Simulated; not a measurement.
# LiRh (P-6m2): scan of the energy under strain, by script

What does a strain cost in LiRh (P-6m2)? A script is to give a scan of the energy under strain; the system is LiRh (P-6m2).

All numbers are computed with an electronic-structure code through its Python package. Level of theory: DFT r2SCAN+D4, plane waves, PAW.

## Step 1: Starting point

The structure is hexagonal, space group P-6m2 (No. 187). The conventional cell has a = 2.652 Å, b = 2.652 Å, c = 4.327 Å, α = 90.00°, β = 90.00°, γ = 120.00°. Li (site symmetry -6m2) has 6 Rh at 2.65 Å and 6 Li at 2.65 Å as nearest neighbours. Rh (site symmetry -6m2) has 6 Li at 2.65 Å and 6 Rh at 2.65 Å as nearest neighbours.

The script holds or builds the structure itself.

## Step 2: The script

Input file lirh_strain.py:

```python
"""A shear strain scan of LiRh."""

import logging
import sys

import dft as az
import numpy as np
from tabulate import tabulate

logging.basicConfig(stream=sys.stdout, format="%(name)s: %(message)s")
log = logging.getLogger("run")
log.setLevel(logging.INFO)

vectors0 = np.array([
    [2.65230046, 0.0, 0.0],
    [-1.32615023, 2.29695958, 0.0],
    [0.0, 0.0, 4.32660441],
])
sites = [
    ("Li", [0.0, 0.0, 0.5]),
    ("Rh", [2 / 3, 1 / 3, 0.0]),
]


def build(cell):
    crystal = az.Crystal(lattice=az.Lattice.of(cell))
    for symbol, position in sites:
        crystal = crystal.atom(symbol, position)
    return crystal

# clamped ions: the fractional positions stay as typed
values = np.linspace(-0.05, 0.05, 5)
energies = []
for d in values:
    strain = np.array([[0, d / 2, 0], [d / 2, 0, 0], [0, 0, 0]])
    cell = vectors0 @ (np.eye(3) + strain)
    setup = (
        build(cell).calculation()
        .basis(750)
        .occupations("Marzari-Vanderbilt", width=0.01)
        .functional(az.Functional.R2SCAN, dispersion="D4")
        .kpoints(15, 15, 8)
        .stress()
    )
    data = setup.run(threads=1, backend="cpu").report
    energies.append(data["free_energy_ev"] / len(sites))
    s = data["stress_gpa"]
    log.info(f"d = {d:+.4f}  stress xx yy zz xy (GPa, compression positive): {s[0][0]:8.3f} {s[1][1]:8.3f} {s[2][2]:8.3f} {s[0][1]:8.3f}")
energies = np.array(energies)

print(tabulate(zip(values, 1000 * (energies - energies.min())), headers=["strain", "dE (meV/atom)"], floatfmt=".3f"))
curvature = 2 * np.polyfit(values, energies, 3)[1]
volume = abs(np.linalg.det(vectors0)) / len(sites)
log.info(f"d2E/dd2 over the volume: {curvature / volume * 160.21766:.1f} GPa")
```

## Step 3: The run

The run is started by

```
> python lirh_strain.py
```

The program printed:

```text
run: d = -0.0500  stress xx yy zz xy (GPa, compression positive):   -2.630   -2.214   -1.489    5.092
run: d = -0.0250  stress xx yy zz xy (GPa, compression positive):   -2.932   -2.790   -1.489    2.573
run: d = +0.0000  stress xx yy zz xy (GPa, compression positive):   -2.990   -2.990   -1.518    0.000
run: d = +0.0250  stress xx yy zz xy (GPa, compression positive):   -2.932   -2.790   -1.489   -2.573
run: d = +0.0500  stress xx yy zz xy (GPa, compression positive):   -2.630   -2.214   -1.489   -5.092
  strain    dE (meV/atom)
--------  ---------------
  -0.050           10.408
  -0.025            2.422
   0.000            0.000
   0.025            2.422
   0.050           10.408
run: d2E/dd2 over the volume: 102.2 GPa
```

Wall time 8.7 min (1 thread of Arm Neoverse N1, shared host); peak memory 0.95 GiB.

## Step 4: The runs side by side

One row for each of the 5 runs:

```
run  strain  energy from run 3 (meV/atom)  pressure (GPa)  SCF cycles  CPU time (s)
  1  -0.050                         10.41           -2.11           7           130
  2  -0.025                          2.42           -2.40           7           120
  3   0.000                          0.00           -2.50           7            29
  4   0.025                          2.42           -2.40           7           120
  5   0.050                         10.41           -2.11           7           120
```

## Step 5: Results

```
                  quantity           value
curvature under the strain       102.2 GPa
             runs compared               5
           range of energy  10.41 meV/atom
      lowest point, strain           0.000
```

In words: Against the unstrained cell the energy per atom changes by +10.41 meV at one end of the scan and +10.41 meV at the other, and its second derivative over the volume is 102.2 GPa. Reading the output:
- The curvature belongs to this strain pattern and to the cell's stress; it equals a single elastic constant only for simple patterns.
- In a metal a curvature from energy changes of a few meV or less hangs on mesh and smearing, in size and even in sign.
- The structure comes from a database of computed cells and needn't be a stable or known phase.
- The ions keep their fractional positions (clamped ions).
